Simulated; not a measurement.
# C2H6SSi: a spread of methods and bases

How do the results and run time of C2H6SSi respond when the settings are drawn wide?

Computed with an electronic-structure code, Gaussian basis. Level: the settings change from run to run.

## (1) The geometry

The structure was relaxed beforehand with PBE0-D4 in a triple-zeta def2 set.

SMILES `SC1C[SiH2]1`, 10 atoms, charge 0, spin multiplicity 1.

Atoms are counted from 1 here; the program's logs count them from 0.

Bond lengths: S1–C2 1.785 Å, S1–H5 1.343 Å, C2–C3 1.546 Å, C2–Si4 1.856 Å, C2–H6 1.086 Å, C3–Si4 1.844 Å, C3–H7 1.085 Å, C3–H8 1.085 Å, Si4–H9 1.475 Å, Si4–H10 1.478 Å. Angles: C2–S1–H5 98.6°, S1–C2–C3 114.3°, S1–C2–Si4 121.2°, S1–C2–H6 114.0°, C3–C2–Si4 64.9°, C3–C2–H6 114.2°, Si4–C2–H6 118.6°, C2–C3–Si4 65.7°, C2–C3–H7 115.7°, C2–C3–H8 115.6°, Si4–C3–H7 120.1°, Si4–C3–H8 118.5°, H7–C3–H8 113.1°, C2–Si4–C3 49.4°, C2–Si4–H9 118.3°, C2–Si4–H10 118.6°, C3–Si4–H9 119.9°, C3–Si4–H10 119.0° and more.

## (2) BHLYP/6-31G*

This run has atoms shaken by 0.15 Å, D4 dispersion.

Contents of in.yaml:

```yaml
crystal:
  periodic: [false, false, false]
  atoms:
    - {symbol: S, position_ang: [-1.615638, 0.347210, -1.346088]}
    - {symbol: C, position_ang: [-0.055691, 0.720210, -0.391191]}
    - {symbol: C, position_ang: [0.987223, -0.644997, -0.665481]}
    - {symbol: Si, position_ang: [0.135881, -0.220398, 1.200620]}
    - {symbol: H, position_ang: [-2.001796, 1.062842, -0.054973]}
    - {symbol: H, position_ang: [0.284412, 1.485403, -0.591477]}
    - {symbol: H, position_ang: [1.784444, -0.420638, -1.005252]}
    - {symbol: H, position_ang: [0.479959, -1.671302, -0.696883]}
    - {symbol: H, position_ang: [-0.624001, -1.080813, 1.677961]}
    - {symbol: H, position_ang: [1.328739, 0.225051, 2.092472]}
basis:
  gaussian: {orbitals: "6-31G*"}
hamiltonian: {xc: {name: BHLYP}, dispersion: d4}
```

Run with:

```console
$ dft run in.yaml --threads 2 --pin off --events-out ev --progress --plain --max-ram 4352MiB
```

The program printed:

```text
Functional definition: BHLYP
  name "BHLYP"
  cite "Becke, J. Chem. Phys. 98, 1372 (1993) doi:10.1063/1.464304"
  cite "Becke, Phys. Rev. A 38, 3098 (1988) doi:10.1103/PhysRevA.38.3098"
  cite "Lee, Yang & Parr, Phys. Rev. B 37, 785 (1988) doi:10.1103/PhysRevB.37.785"
  parameter a = 0.5
  exchange = (1 - a)*b88_x + a*exact_x
  correlation = lyp_c
814 factors; integrals over basis functions are off by at most 8.5e-4 eV
mean field evaluation 1: about -20870.5814 eV, gradient 3.9e1 eV
mean field evaluation 2: about -20868.7509 eV, gradient 4.5e1 eV
mean field evaluation 4: about -20874.5883 eV, gradient 1.9e0 eV
mean field evaluation 8: about -20875.1482 eV, gradient 2.0e-1 eV
mean field evaluation 16: about -20875.1484 eV, gradient 5.0e-5 eV
mean field -20875.14843823 eV, -767.1475554213 hartree, gradient 5.1e-5 eV, S^2 0.000000; 0 other end points of the search recorded, 0 dependent functions left out
reference -20875.14860106 eV, -767.1475614051 hartree; 24, 24 occupied and 56, 56 virtual orbitals, 814 factors
Total energy: -20875.44555685 eV, -767.1584743289 hartree
```

Wall time 0.65 s (2 threads of AMD EPYC 9R45, shared host).

## (3) PBE0/cc-pVTZ

This run has a point charge of 0.50 e beside it, high accuracy.

Contents of in.yaml:

```yaml
crystal:
  periodic: [false, false, false]
  atoms:
    - {symbol: S, position_ang: [-1.675721, 0.435790, -1.210555]}
    - {symbol: C, position_ang: [-0.074981, 0.586433, -0.434850]}
    - {symbol: C, position_ang: [0.810581, -0.674647, -0.555589]}
    - {symbol: Si, position_ang: [0.300200, -0.267541, 1.169301]}
    - {symbol: H, position_ang: [-2.408908, 1.075953, -0.285566]}
    - {symbol: H, position_ang: [0.439894, 1.515403, -0.662450]}
    - {symbol: H, position_ang: [1.833387, -0.503171, -0.874532]}
    - {symbol: H, position_ang: [0.348660, -1.526571, -1.044045]}
    - {symbol: H, position_ang: [-0.776565, -1.039388, 1.818385]}
    - {symbol: H, position_ang: [1.286552, 0.346641, 2.082903]}
basis:
  gaussian: {orbitals: cc-pVTZ, point_charges: [{charge: 0.50, position_ang: [4.674, -0.012, 0.241]}]}
hamiltonian: {xc: {name: PBE0}}
accuracy: high
output: {forces: true}
```

Launched as before.

The program printed:

```text
Functional definition: PBE0
  name "PBE0"
  cite "Adamo & Barone, J. Chem. Phys. 110, 6158 (1999) doi:10.1063/1.478522"
  cite "Perdew, Burke & Ernzerhof, Phys. Rev. Lett. 77, 3865 (1996) doi:10.1103/PhysRevLett.77.3865"
  parent pbe
  parameter a = 0.25
  parameter kappa = 0.804
  parameter beta = 0.06672455060314922
  exchange = (1 - a)*pbe_x(kappa = kappa, mu = beta*pi^2/3) + a*exact_x
  correlation = pbe_c(beta = beta)
3766 factors; integrals over basis functions are off by at most 3.4e-9 eV
mean field evaluation 1: about -20867.4613 eV, gradient 5.7e1 eV
mean field evaluation 2: about -20854.3289 eV, gradient 8.6e1 eV
mean field evaluation 4: about -20875.1396 eV, gradient 4.3e0 eV
mean field evaluation 8: about -20875.3283 eV, gradient 2.2e-1 eV
mean field evaluation 16: about -20875.3284 eV, gradient 3.4e-5 eV
mean field -20875.32840874 eV, -767.1541692153 hartree, gradient 6.3e-8 eV, S^2 0.000000; 0 other end points of the search recorded, 0 dependent functions left out
the calculation of the forces begins
reference -20875.32841165 eV, -767.1541693223 hartree; 24, 24 occupied and 188, 188 virtual orbitals, 3766 factors
Total energy: -20875.32841165 eV, -767.1541693223 hartree
Atom 0 at    -1.675721     0.435790    -1.210555 Å, force    -0.075664    -0.053546    -0.099015 eV/Å
Atom 1 at    -0.074981     0.586433    -0.434850 Å, force     0.160625     0.068845    -0.014606 eV/Å
Atom 2 at     0.810581    -0.674647    -0.555589 Å, force     0.051261    -0.018153    -0.108865 eV/Å
Atom 3 at     0.300200    -0.267541     1.169301 Å, force    -0.257508    -0.019077     0.205100 eV/Å
Atom 4 at    -2.408908     1.075953    -0.285566 Å, force    -0.019300     0.025880     0.039803 eV/Å
Atom 5 at     0.439894     1.515403    -0.662450 Å, force    -0.010580    -0.012058     0.010880 eV/Å
Atom 6 at     1.833387    -0.503171    -0.874532 Å, force    -0.020014    -0.002226    -0.108187 eV/Å
Atom 7 at     0.348660    -1.526571    -1.044045 Å, force     0.051729     0.007699     0.009708 eV/Å
Atom 8 at    -0.776565    -1.039388     1.818385 Å, force     0.020190    -0.022928     0.024523 eV/Å
Atom 9 at     1.286552     0.346641     2.082903 Å, force     0.107982     0.037192     0.028805 eV/Å
Dipole moment:    -0.028300     0.054713     0.240210 e Å
```

Run time: 11 s. Hardware: 2 threads of AMD EPYC 9R45, shared host; peak memory 1.3 GiB.

Largest force 0.330 eV/Å, dipole 1.19 D.

## (4) B2PLYP/6-31G*

This run has unrestricted orbitals, atoms shaken by 0.03 Å.

Contents of in.yaml:

```yaml
crystal:
  periodic: [false, false, false]
  atoms:
    - {symbol: S, position_ang: [-1.700307, 0.483350, -1.195610]}
    - {symbol: C, position_ang: [-0.096305, 0.559316, -0.415588]}
    - {symbol: C, position_ang: [0.760680, -0.679991, -0.515901]}
    - {symbol: Si, position_ang: [0.338766, -0.272581, 1.212188]}
    - {symbol: H, position_ang: [-2.459525, 1.056000, -0.262403]}
    - {symbol: H, position_ang: [0.405613, 1.559102, -0.648487]}
    - {symbol: H, position_ang: [1.772006, -0.443628, -0.856732]}
    - {symbol: H, position_ang: [0.352552, -1.544341, -1.019273]}
    - {symbol: H, position_ang: [-0.788767, -1.007323, 1.849099]}
    - {symbol: H, position_ang: [1.238530, 0.361305, 2.084442]}
basis:
  gaussian: {orbitals: "6-31G*"}
magnetization: {spin_polarized: true, initial_magnetization: 0}
hamiltonian: {xc: {name: B2PLYP}}
```

The command is unchanged.

The program printed:

```text
Functional definition: B2PLYP
  name "B2PLYP"
  cite "Grimme, J. Chem. Phys. 124, 034108 (2006) doi:10.1063/1.2148954"
  cite "Becke, Phys. Rev. A 38, 3098 (1988) doi:10.1103/PhysRevA.38.3098"
  cite "Lee, Yang & Parr, Phys. Rev. B 37, 785 (1988) doi:10.1103/PhysRevB.37.785"
  parameter a = 0.53
  parameter c = 0.27
  exchange = (1 - a)*b88_x + a*exact_x
  correlation = (1 - c)*lyp_c + c*(mp2_os + mp2_ss)
815 factors; integrals over basis functions are off by at most 9.0e-4 eV
mean field evaluation 1: about -20864.5399 eV, gradient 2.4e1 eV
mean field evaluation 2: about -20864.5850 eV, gradient 2.4e1 eV
mean field evaluation 4: about -20867.5497 eV, gradient 2.3e0 eV
mean field evaluation 8: about -20867.5802 eV, gradient 3.0e-2 eV
mean field evaluation 16: about -20867.5802 eV, gradient 6.5e-6 eV
mean field -20867.58016342 eV, -766.8694264520 hartree, gradient 6.5e-6 eV, S^2 0.000000; 0 other end points of the search recorded, 0 dependent functions left out
12 core orbitals not correlated: weight in the atoms' cores, before any rotation towards them, 1.000 or more for the frozen orbitals, at most 0.000 for the correlated occupied ones
reference -20867.58031572 eV, -766.8694320487 hartree; 12, 12 occupied and 56, 56 virtual orbitals, 815 factors
second order -15.69199768 eV of doubles, -0.00000000 eV of singles
Total energy: -20871.81715509 eV, -767.0251330238 hartree
```

Run time: 1.1 s. Hardware: 2 threads of AMD EPYC 9R45, shared host.

⟨S²⟩ 0.000.

## (5) RPBE/def2-SVPD

Options: coordinates scaled by 1.05, D4 dispersion, high accuracy, the search for lower states set to full.

Contents of in.yaml:

```yaml
crystal:
  periodic: [false, false, false]
  atoms:
    - {symbol: S, position_ang: [-1.759507, 0.457579, -1.271082]}
    - {symbol: C, position_ang: [-0.078730, 0.615755, -0.456592]}
    - {symbol: C, position_ang: [0.851110, -0.708379, -0.583369]}
    - {symbol: Si, position_ang: [0.315210, -0.280918, 1.227766]}
    - {symbol: H, position_ang: [-2.529353, 1.129750, -0.299845]}
    - {symbol: H, position_ang: [0.461889, 1.591173, -0.695573]}
    - {symbol: H, position_ang: [1.925057, -0.528330, -0.918259]}
    - {symbol: H, position_ang: [0.366093, -1.602900, -1.096248]}
    - {symbol: H, position_ang: [-0.815393, -1.091357, 1.909304]}
    - {symbol: H, position_ang: [1.350880, 0.363973, 2.187048]}
basis:
  gaussian: {orbitals: def2-SVPD}
hamiltonian: {xc: {name: RPBE}, dispersion: d4}
accuracy: high
scf: {lower_state_search: full}
```

Same command.

The program printed:

```text
Functional definition: RPBE
  name "RPBE"
  cite "Hammer, Hansen & Nørskov, Phys. Rev. B 59, 7413 (1999) doi:10.1103/PhysRevB.59.7413"
  cite "Perdew, Burke & Ernzerhof, Phys. Rev. Lett. 77, 3865 (1996) doi:10.1103/PhysRevLett.77.3865"
  parameter kappa = 0.804
  parameter beta = 0.06672455060314922
  exchange = rpbe_x(kappa = kappa, mu = beta*pi^2/3)
  correlation = pbe_c(beta = beta)
2782 factors; integrals over basis functions are off by at most 3.8e-9 eV
mean field evaluation 1: about -20866.2535 eV, gradient 5.5e1 eV
mean field evaluation 2: about -20866.2477 eV, gradient 5.5e1 eV
mean field evaluation 4: about -20874.0975 eV, gradient 1.3e1 eV
mean field evaluation 8: about -20874.7106 eV, gradient 1.3e-1 eV
mean field evaluation 16: about -20874.7110 eV, gradient 4.7e-5 eV
mean field -20874.71102071 eV, -767.1314806239 hartree, gradient 1.2e-8 eV, S^2 0.000000; 0 other end points of the search recorded, 0 dependent functions left out
reference -20874.71102579 eV, -767.1314808104 hartree; 24, 24 occupied and 115, 115 virtual orbitals, 2782 factors
Total energy: -20875.50198260 eV, -767.1605479372 hartree
```

Wall time 3 s (2 threads of AMD EPYC 9R45, shared host); peak memory 0.51 GiB.

## (6) PBE0/aug-pcseg-2

This run has unrestricted orbitals.

Contents of in.yaml:

```yaml
crystal:
  periodic: [false, false, false]
  atoms:
    - {symbol: S, position_ang: [-1.675721, 0.435790, -1.210555]}
    - {symbol: C, position_ang: [-0.074981, 0.586433, -0.434850]}
    - {symbol: C, position_ang: [0.810581, -0.674647, -0.555589]}
    - {symbol: Si, position_ang: [0.300200, -0.267541, 1.169301]}
    - {symbol: H, position_ang: [-2.408908, 1.075953, -0.285566]}
    - {symbol: H, position_ang: [0.439894, 1.515403, -0.662450]}
    - {symbol: H, position_ang: [1.833387, -0.503171, -0.874532]}
    - {symbol: H, position_ang: [0.348660, -1.526571, -1.044045]}
    - {symbol: H, position_ang: [-0.776565, -1.039388, 1.818385]}
    - {symbol: H, position_ang: [1.286552, 0.346641, 2.082903]}
basis:
  gaussian: {orbitals: aug-pcseg-2}
magnetization: {spin_polarized: true, initial_magnetization: 0}
hamiltonian: {xc: {name: PBE0}}
```

Launched as before.

The program printed:

```text
Functional definition: PBE0
  name "PBE0"
  cite "Adamo & Barone, J. Chem. Phys. 110, 6158 (1999) doi:10.1063/1.478522"
  cite "Perdew, Burke & Ernzerhof, Phys. Rev. Lett. 77, 3865 (1996) doi:10.1103/PhysRevLett.77.3865"
  parent pbe
  parameter a = 0.25
  parameter kappa = 0.804
  parameter beta = 0.06672455060314922
  exchange = (1 - a)*pbe_x(kappa = kappa, mu = beta*pi^2/3) + a*exact_x
  correlation = pbe_c(beta = beta)
1449 factors; their error is unknown
mean field evaluation 1: about -20865.2664 eV, gradient 4.6e1 eV
mean field evaluation 2: about -20844.7756 eV, gradient 7.3e1 eV
mean field evaluation 4: about -20875.4557 eV, gradient 3.7e0 eV
mean field evaluation 8: about -20875.5190 eV, gradient 4.9e-2 eV
mean field evaluation 16: about -20875.5988 eV, gradient 2.6e-5 eV
mean field -20875.59880069 eV, -767.1641059364 hartree, gradient 2.6e-5 eV, S^2 0.000000; 0 other end points of the search recorded, 0 dependent functions left out
reference -20875.59885256 eV, -767.1641078424 hartree; 24, 24 occupied and 306, 306 virtual orbitals, 1449 factors
Total energy: -20875.59885256 eV, -767.1641078424 hartree
```

It took 7 s on 2 threads of AMD EPYC 9R45, shared host; peak memory 1.3 GiB.

⟨S²⟩ 0.000.

## (7) PBE0-DH/6-31++G**

Options: unrestricted orbitals.

Changes to in.yaml since step 6:

```diff
@@ -14,4 +14,5 @@
 basis:
-  gaussian: {orbitals: aug-pcseg-2}
+  gaussian: {orbitals: "6-31++G**"}
 magnetization: {spin_polarized: true, initial_magnetization: 0}
-hamiltonian: {xc: {name: PBE0}}
+hamiltonian: {xc: {name: PBE0-DH}}
+output: {forces: true}
```

The command is unchanged.

The program printed:

```text
Functional definition: PBE0-DH
  name "PBE0-DH"
  cite "Brémond & Adamo, J. Chem. Phys. 135, 024106 (2011) doi:10.1063/1.3604569"
  cite "Perdew, Burke & Ernzerhof, Phys. Rev. Lett. 77, 3865 (1996) doi:10.1103/PhysRevLett.77.3865"
  parameter a = 1/2
  parameter c = 1/8
  exchange = (1 - a)*pbe_x + a*exact_x
  correlation = (1 - c)*pbe_c + c*(mp2_os + mp2_ss)
1068 factors; integrals over basis functions are off by at most 7.5e-4 eV
mean field evaluation 1: about -20863.0307 eV, gradient 3.6e1 eV
mean field evaluation 2: about -20863.0848 eV, gradient 3.6e1 eV
mean field evaluation 4: about -20869.4631 eV, gradient 2.9e0 eV
mean field evaluation 8: about -20869.5156 eV, gradient 3.8e-2 eV
mean field evaluation 16: about -20869.5156 eV, gradient 1.1e-5 eV
mean field -20869.51559955 eV, -766.9405524177 hartree, gradient 2.4e-6 eV, S^2 0.000000; 0 other end points of the search recorded, 0 dependent functions left out
12 core orbitals not correlated: weight in the atoms' cores, before any rotation towards them, 1.000 or more for the frozen orbitals, at most 0.000 for the correlated occupied ones
reference -20869.51564342 eV, -766.9405540298 hartree; 12, 12 occupied and 96, 96 virtual orbitals, 1068 factors
second order -17.32578917 eV of doubles, -0.00000000 eV of singles
the calculation of the forces begins
Total energy: -20871.68136706 eV, -767.0201429058 hartree
Atom 0 at    -1.675721     0.435790    -1.210555 Å, force    -0.199555     0.083105     0.015156 eV/Å
Atom 1 at    -0.074981     0.586433    -0.434850 Å, force     0.124590     0.005281    -0.017842 eV/Å
Atom 2 at     0.810581    -0.674647    -0.555589 Å, force     0.014594     0.022898    -0.118739 eV/Å
Atom 3 at     0.300200    -0.267541     1.169301 Å, force     0.021003    -0.033049     0.290409 eV/Å
Atom 4 at    -2.408908     1.075953    -0.285566 Å, force     0.082086    -0.065260    -0.096862 eV/Å
Atom 5 at     0.439894     1.515403    -0.662450 Å, force    -0.023775    -0.037125     0.001318 eV/Å
Atom 6 at     1.833387    -0.503171    -0.874532 Å, force    -0.036455    -0.007237     0.009825 eV/Å
Atom 7 at     0.348660    -1.526571    -1.044045 Å, force     0.019321     0.019012     0.019644 eV/Å
Atom 8 at    -0.776565    -1.039388     1.818385 Å, force     0.061062     0.044895    -0.045898 eV/Å
Atom 9 at     1.286552     0.346641     2.082903 Å, force    -0.062871    -0.032520    -0.057011 eV/Å
Dipole moment:     0.187548     0.059439     0.295891 e Å
```

Wall time 4.7 s (2 threads of AMD EPYC 9R45, shared host); peak memory 0.49 GiB.

Largest force 0.293 eV/Å, dipole 1.71 D, ⟨S²⟩ 0.000.

## (8) SVWN5/def2-TZVP

Changes to in.yaml since step 7:

```diff
@@ -14,5 +14,4 @@
 basis:
-  gaussian: {orbitals: "6-31++G**"}
-magnetization: {spin_polarized: true, initial_magnetization: 0}
-hamiltonian: {xc: {name: PBE0-DH}}
+  gaussian: {orbitals: def2-TZVP}
+hamiltonian: {xc: {name: SVWN5}}
 output: {forces: true}
```

The command is unchanged.

The program printed:

```text
Functional definition: SVWN5
  name "SVWN5"
  cite "Dirac, Proc. Camb. Phil. Soc. 26, 376 (1930) doi:10.1017/S0305004100016108"
  cite "Slater, Phys. Rev. 81, 385 (1951) doi:10.1103/PhysRev.81.385"
  cite "Vosko, Wilk & Nusair, Can. J. Phys. 58, 1200 (1980) doi:10.1139/p80-159"
  exchange = slater_x
  correlation = vwn5_c
1137 factors; their error is unknown
mean field evaluation 1: about -20780.8553 eV, gradient 7.9e1 eV
mean field evaluation 2: about -20715.0944 eV, gradient 1.6e2 eV
mean field evaluation 4: about -20795.4538 eV, gradient 1.4e1 eV
mean field evaluation 8: about -20795.9617 eV, gradient 2.9e-1 eV
mean field evaluation 16: about -20795.9353 eV, gradient 7.1e-4 eV
mean field -20795.93525032 eV, -764.2365244582 hartree, gradient 1.5e-5 eV, S^2 0.000000; 0 other end points of the search recorded, 0 dependent functions left out
the calculation of the forces begins
reference -20795.93528870 eV, -764.2365258684 hartree; 24, 24 occupied and 148, 148 virtual orbitals, 1137 factors
Total energy: -20795.93528870 eV, -764.2365258684 hartree
Atom 0 at    -1.675721     0.435790    -1.210555 Å, force     0.365254    -0.203266    -0.150792 eV/Å
Atom 1 at    -0.074981     0.586433    -0.434850 Å, force    -0.132301    -0.528954    -0.020474 eV/Å
Atom 2 at     0.810581    -0.674647    -0.555589 Å, force    -0.357104     0.493417     0.261412 eV/Å
Atom 3 at     0.300200    -0.267541     1.169301 Å, force     0.009680     0.022644    -0.204186 eV/Å
Atom 4 at    -2.408908     1.075953    -0.285566 Å, force    -0.165261     0.159221     0.247143 eV/Å
Atom 5 at     0.439894     1.515403    -0.662450 Å, force     0.160959     0.289989    -0.042028 eV/Å
Atom 6 at     1.833387    -0.503171    -0.874532 Å, force     0.307833     0.048483    -0.070660 eV/Å
Atom 7 at     0.348660    -1.526571    -1.044045 Å, force    -0.174909    -0.266693    -0.123217 eV/Å
Atom 8 at    -0.776565    -1.039388     1.818385 Å, force    -0.147580    -0.092059     0.030109 eV/Å
Atom 9 at     1.286552     0.346641     2.082903 Å, force     0.133429     0.077219     0.072694 eV/Å
Dipole moment:     0.177365     0.055591     0.236983 e Å
```

It took 0.8 s on 2 threads of AMD EPYC 9R45, shared host.

Largest force 0.663 eV/Å, dipole 1.45 D.

(Continued in part 2 of 2.)
